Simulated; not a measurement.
Crystal: CoIr.

```
Ir Co
1.0
     2.67464    0.00000    0.00000
    -1.33732    2.31631    0.00000
     0.00000    0.00000    4.10252
Ir Co
1 1
Cartesian
  1.3373 0.7721 2.0513
  0.0000 0.0000 0.0000
```

The cell comes from a database or a generator and needn't be the stable form of this composition.

| Quantity | Value |
| --- | --- |
| Program | unnamed code |
| Task | single point |
| Functional | PBEsol |
| Potentials or basis | built-in PAW |
| Cutoff | 420 eV (not typed: the program's choice for these potentials) |
| k mesh | 11 × 11 × 7 |
| Occupations | fermi-dirac, width 0.05 eV |
| Spin | collinear spin, ferromagnetic start |
| Starting moments | [0.6, 2.0] μB |

On this cell: pressure -5.4 GPa; largest force under 0.003 eV/Å; net moment 1.78 μB per cell; site moments Ir +0.25; Co +1.58 μB; band gap on the k mesh none (metal or under the smearing width).

The same run follows on a disturbed copy (atoms moved at random, drawn with an rms of 0.05 Å):

```xyz
2
Lattice="2.6746 0.0000 0.0000 -1.3373 2.3163 0.0000 0.0000 0.0000 4.1025" Properties=species:S:1:pos:R:3 pbc="T T T"
Ir    1.3242    0.7746    2.0854
Co    0.0137    0.0357    0.0220
```

Task: What changes?

Result: The energy (extrapolated to zero smearing) moves by +2.4 meV/atom; pressure -5.2 GPa; largest force 0.242 eV/Å; net moment 1.79 μB per cell; site moments Ir +0.25; Co +1.59 μB; band gap on the k mesh none (metal or under the smearing width).

Forces on the atoms (eV/Å):
```
Ir   0.122  0.143 -0.152
Co  -0.122 -0.143  0.152
```

Stress tensor (GPa, compression positive):
```
-7.10  0.35 -0.05
 0.35 -7.98 -0.05
-0.05 -0.05 -0.59
```

Caveats: the PAW data sets come from PBE, with cores solved anew for the run's functional, which leaves a small shift of forces and pressure.

Of two timed runs behind this (PBEsol single point; inputs of 2 atoms), the shorter took 7 s of wall time and the longer 47 s, on one thread of Intel Xeon at 2.3 GHz. Launch command: `dft run input.yaml --threads 1 --pin off --max-ram 3584MiB --backend cpu --events-out ev --progress --plain --runs-dir out`. The hosts were shared, so the times are rough. The program was a development build.
